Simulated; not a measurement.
# BaTiO3: response to strain

Aim: deform BaTiO3 (equal xy, yz and zx engineering shear strains of +1 %) and compute stress, forces and field gradients with LAPW, PAW and all-electron datasets made for the crystal.

Computed with an electronic-structure code (DFT LDA, scalar-relativistic, unless a step's input says otherwise).

## (1) The system as given

The structure is trigonal, space group R3m (No. 160). The conventional cell has a = 5.655 Å, b = 5.655 Å, c = 6.953 Å, α = 90.00°, β = 90.00°, γ = 120.00°. Ba (site symmetry 3m) has 12 O at 2.79 to 2.88 Å as nearest neighbours. Ti (site symmetry 3m) has 6 O at 1.88 to 2.14 Å as nearest neighbours. O (site symmetry m) has 2 Ti at 1.88 to 2.14 Å as nearest neighbours.

As a file:

```
CELL_PARAMETERS angstrom
2.82767 1.63255 2.31773
-2.82767 1.63255 2.31773
0.00000 -3.26511 2.31773
ATOMIC_POSITIONS crystal
Ba 0.00000 0.00000 0.00000
Ti 0.51400 0.51400 0.51400
O 0.49160 0.49160 0.98150
O 0.49160 0.98150 0.49160
O 0.98150 0.49160 0.49160
```

Atoms are numbered in the order of the input: Ba1, Ti2, O3, O4, O5.

## (2) The deformed structure

Space group R3m before, P1 after.

## (3) LAPW, all electrons

input.yaml reads:

```yaml
crystal:
  lattice:
    - [2.8474195904, 1.6582819707, 2.3400327236]
    - [-2.8079167246, 1.6300052892, 2.3117560421]
    - [-0.0047368917, -3.2535212858, 2.3014060583]
  atoms:
    - { symbol: Ba, position: [0.0, 0.0, 0.0] }
    - { symbol: Ti, position: [0.514, 0.514, 0.514] }
    - { symbol: O, position: [0.4916, 0.4916, 0.9815] }
    - { symbol: O, position: [0.4916, 0.9815, 0.4916] }
    - { symbol: O, position: [0.9815, 0.4916, 0.4916] }
kpoints:
  mp_grid: { grid: [9, 9, 9] }
  band_path:
    path:
      - [0.0, 0.0, 0.0]
      - [0.0, 0.0, -0.5]
      - [-0.5, 0.0, 0.0]
      - [0.0, 0.0, 0.0]
      - [0.0, 0.5, 0.0]
      - [0.5, 0.5, 0.5]
      - [0.0, 0.0, 0.0]
      - [0.5, 0.5, 0.0]
      - [0.0, 0.5, 0.5]
    npoints: 5
scf:
  occupations: { method: fermi_dirac, width: 0.05 }
hamiltonian:
  xc: lda
  pseudopotentials: { kind: all_electron, lapw: { basis_error: 0.001 } }
output:
  forces: true
  stress: true
  eigenvalues: true
```

Run with:

```console
dft run input.yaml --threads 2 --pin off --max-ram 8192MiB --backend cpu --events-out ev --progress --plain --runs-dir out
```

Standard output (excerpt; [...] marks lines left out):

```text
LAPW: plane waves up to 10.802 Å⁻¹, error target 1.0e-3 eV per atom; small_component_spin mean_spin; O in spheres of 0.870 Å, 8 of its electrons in bands, Dirac shells []; Ti in spheres of 0.997 Å, 20 of its electrons in bands, Dirac shells []; Ba in spheres of 1.096 Å, 28 of its [...]
Pseudopotentials: kind: all_electron
Pseudopotential: Ba, LAPW, valence charge 28, Koelling and Harmon's equation, gaussian nucleus
Pseudopotential: Ti, LAPW, valence charge 20, Koelling and Harmon's equation, gaussian nucleus
Pseudopotential: O, LAPW, valence charge 8, Koelling and Harmon's equation, gaussian nucleus
Functional definition: SPW92
[...]
Crystal: 5 atoms, lattice volume = 64.192 Å³
Basis set: ecut = 444.56276005834115 eV, 1357 PW (Γ), exchange–correlation at level 2
Bands: 44, of which v1, the nominal top of the filled ones, is band 36 counted from 1 (35 counted from 0)
Symmetry: 1 space group operations
Space group: P1 (ITA 1), of the structure as read, at distance tolerance 4.0e-5 Å
k-points: 365 of 729 (time reversal used)
[...]
SCF iter   1: F=—  HF=-250510.127977 eV  |F-HF|=—  |Δ(HF+E_count)|=         —  Δρ=1.37e-1  dr2=1.43e1  ethr=1.99e-2  ⟨swp⟩=2.0  Hψ=105286  notcnv=0
[...]
the basis was enlarged: its passes take 2.7 MiB over the memory plan, 2 of 2 planned eigensolver slots
[...]
SCF iter  11: F=-250504.112630 eV  HF=-250504.112630 eV  |F-HF|=2.15e-8  |Δ(HF+E_count)|=   4.95e-8  Δρ=4.73e-6  dr2=1.66e-8  ethr=1.97e-10  ⟨swp⟩=2.0  Hψ=48913  notcnv=0
[...]
NSCF: frozen V_eff on 41 k-points
SCF converged after 11 iterations
Free energy (F): -250504.112630 eV
[...]
E sigma→0 (E₀):  -250504.112630 eV
Fermi energy:    12.992328 eV
[...]
--- Forces (eV/Å), atoms counted from 1 ---
  atom   1  Ba     0.00794213     0.00381228     0.11866435
  atom   2  Ti     0.12781108     0.08555452     0.07490569
  atom   3  O      0.01297145    -0.11614358    -0.04065204
  atom   4  O     -0.10271235     0.06416808    -0.03965757
  atom   5  O     -0.04601183    -0.03738992    -0.11326910
[...]
--- Stress (GPa, compression-positive) ---
       -5.765388      -1.008808      -0.884082
       -1.008808      -5.942894      -0.971863
       -0.884082      -0.971863      -6.001983
  P = ⅓ Tr σ = -5.9034 GPa (-59.034 kbar)
--- Band table (eV; the first three rows and the last of 365) ---
[...]
```

Run time: 6.6 min. Hardware: 2 threads of Intel Xeon Platinum 8375C at 2.90GHz (Ice Lake), shared host; peak memory 2.8 GiB.

Result: pressure -5.90 GPa; gap 2.29 eV, indirect from R2 to Γ; largest force 0.171 eV/Å.

## (4) PAW with frozen cores

input.yaml reads:

```yaml
crystal:
  lattice:
    - [2.8474195904, 1.6582819707, 2.3400327236]
    - [-2.8079167246, 1.6300052892, 2.3117560421]
    - [-0.0047368917, -3.2535212858, 2.3014060583]
  atoms:
    - { symbol: Ba, position: [0.0, 0.0, 0.0] }
    - { symbol: Ti, position: [0.514, 0.514, 0.514] }
    - { symbol: O, position: [0.4916, 0.4916, 0.9815] }
    - { symbol: O, position: [0.4916, 0.9815, 0.4916] }
    - { symbol: O, position: [0.9815, 0.4916, 0.4916] }
kpoints:
  mp_grid: { grid: [9, 9, 9] }
scf:
  occupations: { method: fermi_dirac, width: 0.05 }
hamiltonian:
  xc: lda
  pseudopotentials: { kind: paw }
output:
  forces: true
  stress: true
  eigenvalues: true
  efg: { contact_densities: true }
  write_density: true
  write_potential: true
  elf: true
  volumetric_format: npy
```

Run with:

```console
dft run input.yaml --threads 2 --pin off --max-ram 8192MiB --backend cpu --events-out ev --progress --plain --runs-dir out
```

Standard output:

```text
Ba: output.efg is read without spin–orbit coupling, which moves field gradients at and beside such atoms by some per cent and up to a factor of two; PAW files take it under magnetization.noncollinear and magnetization.spin_orbit
Engine: dft
Pseudopotentials: kind: paw
Pseudopotential: Ba, paw, valence charge 10, recommended cutoff 420 eV (normal)
Pseudopotential: Ti, paw, valence charge 12, recommended cutoff 420 eV (normal)
Pseudopotential: O, paw, valence charge 6, recommended cutoff 420 eV (normal)
[... 1 set-up line as earlier in the session ...]
  exchange = slater_x
  correlation = pw_c
Crystal: 5 atoms, lattice volume = 64.192 Å³
Basis set: ecut = 420 eV, 1257 PW (Γ)
Bands: 25, of which v1, the nominal top of the filled ones, is band 20 counted from 1 (19 counted from 0)
[... 2 set-up lines as earlier in the session ...]
k-points: 365 of 729 (time reversal used)
Non-local potential: Ba, projectors of the file, l = 0: 3, l = 1: 2, l = 2: 2, l = 3: 2
Non-local potential: Ti, projectors of the file, l = 0: 3, l = 1: 2, l = 2: 3, l = 3: 1
Non-local potential: O, projectors of the file, l = 0: 2, l = 1: 2, l = 2: 1
PAW form: soft (Blöchl's): semilocal exchange-correlation on the pseudo side does not see the compensation charge
PAW frozen core: Ba, regenerated for the run's functional, and the local potential with it (the file was generated under x = pbe(κ = 0.804, μ = 0.2195149727645171), c = pbe(β = 0.06672455060314922))
PAW frozen core: Ti, regenerated for the run's functional, and the local potential with it (the file was generated under x = pbe(κ = 0.804, μ = 0.2195149727645171), c = pbe(β = 0.06672455060314922))
PAW frozen core: O, regenerated for the run's functional, and the local potential with it (the file was generated under x = pbe(κ = 0.804, μ = 0.2195149727645171), c = pbe(β = 0.06672455060314922))
PAW one-centre angular grid: Ba, 194 points (default); XC on 64 Gauss nodes
PAW one-centre angular grid: Ti, 590 points (default); XC on 64 Gauss nodes
PAW one-centre angular grid: O, 110 points (default); XC on 64 Gauss nodes
Initial density: superposition of atomic densities (neutral atoms: chi_scale 0, normalization atom), corrected by the library's trained network
Initial wavefunctions: pseudopotential atomic-orbital guess
Functional: x = slater, c = lda
SCF iter   1: F=—  HF=-9904.489051 eV  |F-HF|=—  |Δ(HF+E_count)|=         —  Δρ=1.89e-2  dr2=2.23e-1  ethr=1.77e-3  ⟨swp⟩=6.1  Hψ=45694  notcnv=0
preconditioner: auto → Resta (q_TF=auto, 2.521 Å⁻¹)  ε∞=5.8  [insulator: Δε(μ)=2.117 eV  Ē_g=11.969 eV  σ=0.050 eV  W_gap=1.00  n_scr=18 (ndim 8)  ℏωp=26.2 eV  f_vac=0.000  D(μ)=0.00/eV (n_scr^D=0)  ε∞_Penn≈5.8]
SCF iter   2: F=—  HF=-9904.448036 eV  |F-HF|=—  |Δ(HF+E_count)|=   4.10e-2  Δρ=5.83e-3  dr2=2.67e-2  ethr=5.58e-4  ⟨swp⟩=2.8  Hψ=18259  notcnv=0  defer=285
SCF iter   3: F=—  HF=-9904.443971 eV  |F-HF|=—  |Δ(HF+E_count)|=   4.07e-3  Δρ=2.07e-3  dr2=3.50e-3  ethr=6.67e-5  ⟨swp⟩=1.8  Hψ=9560  notcnv=0  defer=285
SCF iter   4: F=—  HF=-9904.443302 eV  |F-HF|=—  |Δ(HF+E_count)|=   6.69e-4  Δρ=1.92e-4  dr2=3.83e-5  ethr=8.74e-6  ⟨swp⟩=1.9  Hψ=11819  notcnv=0  defer=285
SCF iter   5: F=—  HF=-9904.443297 eV  |F-HF|=—  |Δ(HF+E_count)|=   4.83e-6  Δρ=4.42e-5  dr2=1.29e-6  ethr=9.59e-8  ⟨swp⟩=2.0  Hψ=13701  notcnv=0  defer=285
SCF iter   6: F=-9904.443296 eV  HF=-9904.443296 eV  |F-HF|=4.49e-8  |Δ(HF+E_count)|=   4.36e-7  Δρ=1.20e-5  dr2=7.02e-8  ethr=2.50e-10  ⟨swp⟩=14.0  Hψ=88212  notcnv=0
SCF 1 converged in 6 iterations: F = -9904.443296 eV  dr2 = 7.02e-8
  Residual-converged pass: ⟨swp⟩=1.1  Hψ=10604  notcnv=0  max |occ|·‖R‖ = 7.1e-9 eV (tolerance 1.0e-8 eV)  dr2=7.02e-8  dr2_onsite=3.84e-9  max |Δocc| = 1.1e-15
SCF converged after 6 iterations
Free energy (F): -9904.443296 eV
Harris-Foulkes:  -9904.443296 eV  (|F-HF|=4.49e-8)
Internal energy: -9904.443296 eV  (E = F + TS)
E sigma→0 (E₀):  -9904.443296 eV
Fermi energy:    11.039103 eV
--- Per-component energies (eV) ---
  E_band       = -149.765273
  E_kinetic    = 966.426018
  E_local      = -2123.756500  (includes V_loc(G=0)·N_el)
  E_nonlocal   = 216.419231
  E_hartree    = 824.871329
  E_xc         = -485.085963
  E_vxc        = -542.422090  (∫ρ·V_xc dr)
  E_paw        = -6495.113472  (= ΣΔE_a)
  E_vpaw       = -316.183537  (= ΣTr[D̂ρ^β])
  E_aug_tail   = 0.007439  (compensation charges beyond the density's cutoff)
  E_ewald      = -2809.110608
  E_core_change = 0.899230  (= ΣΔE_core)
  E_smearing   = -0.000000  (= −TS)
  E_closure    = -0.000000  (closes the sum)
  Σ components = -9904.443296   (vs F -9904.443296, Δ=0.00e0)
--- Forces (eV/Å), atoms counted from 1 ---
  atom   1  Ba     0.00789941     0.00377817     0.11861315
  atom   2  Ti     0.12556881     0.08438116     0.09912103
  atom   3  O      0.01300794    -0.10200243    -0.04914630
  atom   4  O     -0.09043677     0.05706871    -0.04826259
  atom   5  O     -0.05603446    -0.04322345    -0.12034094
  max |Σ_I F_I| component: 1.57e-5 eV/Å
--- Stress (GPa, compression-positive) ---
       -5.896800      -1.003673      -0.876907
       -1.003673      -6.081817      -0.968402
       -0.876906      -0.968401      -6.119315
  P = ⅓ Tr σ = -6.0326 GPa (-60.326 kbar)
--- PAW observables at the nuclei: V_zz in 10²¹ V/m², potentials from the cell's mean, atoms counted from 1 ---
  atom   1  Ba V_zz =    +0.549822   η = 0.7819   by run symmetry: allowed
            electrostatic potential = -9628.164821 V   contact ρ = 2057490.018175 e/Å³
  atom   2  Ti V_zz =    +1.557249   η = 0.5113   by run symmetry: allowed
            electrostatic potential = -2530.210047 V   contact ρ = 56426.011305 e/Å³
  atom   3  O  V_zz =    +1.673861   η = 0.2631   by run symmetry: allowed
            electrostatic potential = -627.529574 V   contact ρ = 2125.288551 e/Å³
  atom   4  O  V_zz =    +1.677408   η = 0.2519   by run symmetry: allowed
            electrostatic potential = -627.529260 V   contact ρ = 2125.290582 e/Å³
  atom   5  O  V_zz =    +2.237125   η = 0.0436   by run symmetry: allowed
            electrostatic potential = -627.562195 V   contact ρ = 2125.259830 e/Å³
--- Band table (eV; the first three rows and the last of 365) ---
  k-point 0: bands = ["-45.7388", "-22.3347", "-22.3290", "-22.3146", "-14.7111", "-6.6361", "-5.9599", "-5.9004", "0.0984", "0.1493", "0.1509", "7.6426", "7.6804", "7.6838", "8.5053", "8.5457", "8.7564", "9.3735", "9.5002", "9.5274", "12.1676", "12.1842", "12.3245", "14.3506", "14.4601"]
  k-point 1: bands = ["-45.7387", "-22.3388", "-22.3313", "-22.3144", "-14.6968", "-6.6373", "-5.9523", "-5.9008", "0.1186", "0.1705", "0.2015", "7.4507", "7.6162", "7.6514", "8.3731", "8.3877", "8.6814", "9.1459", "9.4632", "9.4855", "12.1954", "12.3735", "12.4322", "14.3708", "14.7558"]
  k-point 2: bands = ["-45.7384", "-22.3548", "-22.3314", "-22.3137", "-14.6600", "-6.6794", "-5.9060", "-5.8828", "0.1707", "0.2236", "0.3298", "6.9089", "7.4909", "7.5484", "8.0984", "8.1209", "8.4733", "8.7532", "9.2742", "9.3260", "12.2398", "12.8075", "12.8635", "14.3706", "15.3497"]
  k-point 364: bands = ["-45.7378", "-22.3625", "-22.3384", "-22.3317", "-14.5811", "-6.7820", "-5.9047", "-5.6733", "0.1813", "0.3620", "0.4952", "6.0477", "6.9575", "7.1909", "7.3274", "7.6152", "8.4891", "8.6419", "8.8320", "8.9327", "12.6635", "13.5408", "13.6145", "14.9000", "16.2838"]
```

Run time: 33 s. Hardware: 2 threads of Intel Xeon Platinum 8375C at 2.90GHz (Ice Lake), shared host; peak memory 0.9 GiB.

Read from it: pressure -6.03 GPa; gap on the k mesh 2.34 eV (an odd mesh misses the zone boundary); largest force 0.181 eV/Å; Vzz Ba1 0.55 (η = 0.78), Ti2 1.56 (η = 0.51), O3 1.67 (η = 0.26), O4 1.68 (η = 0.25) (10²¹ V/m²).

Density in a lattice plane of the grid's cell (edges 4.04 and 3.99 Å, at 0.492 of the third edge), which holds Ti and O.

Ten even steps from ' ' (0.04 e/Å³) to '@' (9.67 e/Å³):
```
                ..--++**##**==::..              
                ..::--++++==--..                
                  ....::::::....                
                      ......                    
                                                
                      ........                  
....              ..::--====--..            ....
----....          ::==**####**==..      ....::--
**++--..        ..--**%%@@@@%%++::..  ....--++**
##**==::..      ..==##@@@@@@%%**--..  ..::==**##
##++--::..      ..--++##%%%%##==::..  ..::--++**
==--::..          ..--++++++==::..      ..::--==
::....              ..::::::....          ....::
                                                
                                                
                                                
                    ........                    
                  ..::----::....                
                ..::==++++++--..                
                ..--++####**==::..              
```
Columns run along the first of these edges and rows up along the second, over one cell in 24 and 20 even steps from the bottom left corner. Atoms in the plane (fractional): Ti at (0.51, 0.51), O at (0.49, 0.98), O at (0.98, 0.49).

ELF in the same plane.

Ten even steps from '0' (0.01) to '9' (0.83):
```
000014799975468998521000
000013689998789997420000
000002479999999985310000
221001246778777643111122
654210112223322111112456
987531000123443210135789
999863101467776531247999
999974114776556752258999
689985226863114763369986
368985226862013663369863
579985215774335763379975
899985213677777742369998
999974101356776411268999
998752100012332100246899
775421001111111100123567
332100124566665421001233
100001257999999863100001
000002479999999986310000
000013689987789997520000
000014799974358998521000
```
Columns run along the first of these edges and rows up along the second, over one cell in 24 and 20 even steps from the bottom left corner. Atoms in the plane (fractional): Ti at (0.51, 0.51), O at (0.49, 0.98), O at (0.98, 0.49).

Both are smooth fields of the valence electrons: close to the nuclei they are not physical.

Outside the cores ELF peaks at 0.83 in the shell around O, 0.7 Å from O; 0.83 beside O, off the lines to its neighbours, 0.6 Å from O.

## (5) All-electron PAW on datasets made for the crystal

input.yaml, as its differences from that of step 4:

```diff
@@ -17,3 +17,3 @@
   xc: lda
-  pseudopotentials: { kind: paw }
+  pseudopotentials: { kind: all_electron, datasets: crystal }
 output:
@@ -23,5 +23 @@
   efg: { contact_densities: true }
-  write_density: true
-  write_potential: true
-  elf: true
-  volumetric_format: npy
```

Run with:

```console
dft run input.yaml --threads 2 --pin off --max-ram 8192MiB --backend cpu --events-out ev --progress --plain --runs-dir out
```

Standard output (excerpt; [...] marks lines left out):

```text
[...]
Ba: output.efg is read without spin–orbit coupling, which moves field gradients at and beside such atoms by some per cent and up to a factor of two; PAW files take it under magnetization.noncollinear and magnetization.spin_orbit
[...]
[... 1 set-up line as earlier in the session ...]
Pseudopotential: Ba, paw, valence charge 10, recommended cutoff 600 eV (normal), Koelling and Harmon's equation, gaussian nucleus
Pseudopotential: Ti, paw, valence charge 12, recommended cutoff 600 eV (normal), Koelling and Harmon's equation, gaussian nucleus
Pseudopotential: O, paw, valence charge 6, recommended cutoff 600 eV (normal), Koelling and Harmon's equation, gaussian nucleus
[... 1 set-up line as earlier in the session ...]
[...]
Crystal: 5 atoms, lattice volume = 64.192 Å³
Basis set: ecut = 600 eV, 2115 PW (Γ)
Bands: 25, of which v1, the nominal top of the filled ones, is band 20 counted from 1 (19 counted from 0)
[...]
--- Stress (GPa, compression-positive) ---
       -5.765829      -1.008897      -0.884156
       -1.008897      -5.943299      -0.971890
       -0.884156      -0.971890      -6.002690
  P = ⅓ Tr σ = -5.9039 GPa (-59.039 kbar)
--- PAW observables at the nuclei: V_zz in 10²¹ V/m², potentials from the cell's mean, atoms counted from 1 ---
  atom   1  Ba V_zz =    +0.558854   η = 0.7796   by run symmetry: allowed
            electrostatic potential = -9623.138604 V   contact ρ = 2057075.461983 e/Å³
  atom   2  Ti V_zz =    +1.570431   η = 0.5122   by run symmetry: allowed
            electrostatic potential = -2527.023553 V   contact ρ = 56472.508118 e/Å³
  atom   3  O  V_zz =    +1.579757   η = 0.2782   by run symmetry: allowed
            electrostatic potential = -625.502720 V   contact ρ = 2125.812560 e/Å³
[...]
            electrostatic potential = -625.501708 V   contact ρ = 2125.814136 e/Å³
[...]
            electrostatic potential = -625.537852 V   contact ρ = 2125.782369 e/Å³
--- Band table (eV; the first three rows and the last of 365) ---
[... band rows left out ...]
[...]
```

It took 3.7 min on 2 threads of Intel Xeon Platinum 8375C at 2.90GHz (Ice Lake), shared host; peak memory 5.3 GiB.

In short: pressure -5.90 GPa; gap on the k mesh 2.34 eV (an odd mesh misses the zone boundary); largest force 0.171 eV/Å; Vzz Ba1 0.56 (η = 0.78), Ti2 1.57 (η = 0.51), O3 1.58 (η = 0.28), O4 1.58 (η = 0.27) (10²¹ V/m²).

## (6) Side by side

Stress (GPa, compression positive):

```
          method     xx     yy     zz     yz     xz     xy
            LAPW  -5.77  -5.94  -6.00  -0.97  -0.88  -1.01
             PAW  -5.90  -6.08  -6.12  -0.97  -0.88  -1.00
crystal datasets  -5.77  -5.94  -6.00  -0.97  -0.88  -1.01
```

Forces (eV/Å):

```
atom  LAPW x  LAPW y  LAPW z   PAW x   PAW y   PAW z  crystal datasets x  crystal datasets y  crystal datasets z
 Ba1   0.008   0.004   0.119   0.008   0.004   0.119               0.008               0.004               0.119
 Ti2   0.128   0.086   0.075   0.126   0.084   0.099               0.128               0.086               0.075
  O3   0.013  -0.116  -0.041   0.013  -0.102  -0.049               0.013              -0.116              -0.041
  O4  -0.103   0.064  -0.040  -0.090   0.057  -0.048              -0.103               0.064              -0.039
  O5  -0.046  -0.037  -0.113  -0.056  -0.043  -0.120              -0.046              -0.037              -0.113
```

```
          method  pressure (GPa)  gap on the k mesh (eV)  largest force (eV/Å)  Vzz Ba1 (10²¹ V/m²)  Vzz Ti2 (10²¹ V/m²)  Vzz O3 (10²¹ V/m²)  SCF cycles, all passes
            LAPW           -5.90                    2.34                 0.171                    –                    –                   –                      11
             PAW           -6.03                    2.34                 0.181                 0.55                 1.56                1.67                       6
crystal datasets           -5.90                    2.34                 0.171                 0.56                 1.57                1.58                      12
```

## (7) Results

| quantity | value |
| --- | --- |
| pressure | LAPW -5.90, PAW -6.03, crystal datasets -5.90 GPa |
| largest shear or deviatoric stress (LAPW) | 1.01 GPa |

What this shows: The largest part of the stress beyond the pressure is 1.01 GPa in size, in the xy component; the atoms are carried along and not relaxed. No run of the undeformed cell stands beside it, so the pressure holds what the given cell had before the change. PAW: stress within 0.14 GPa of LAPW, forces within 24 meV/Å. Crystal datasets: stress within 0.01 GPa of LAPW, forces within 1 meV/Å. Spin-orbit coupling is left out, though the cell holds Ba; in elements this heavy it can shift bands and gaps by tenths of an eV.

The gaps are Kohn-Sham values of a semilocal functional, not quasiparticle or optical gaps. Such gaps usually fall short of the measured ones.
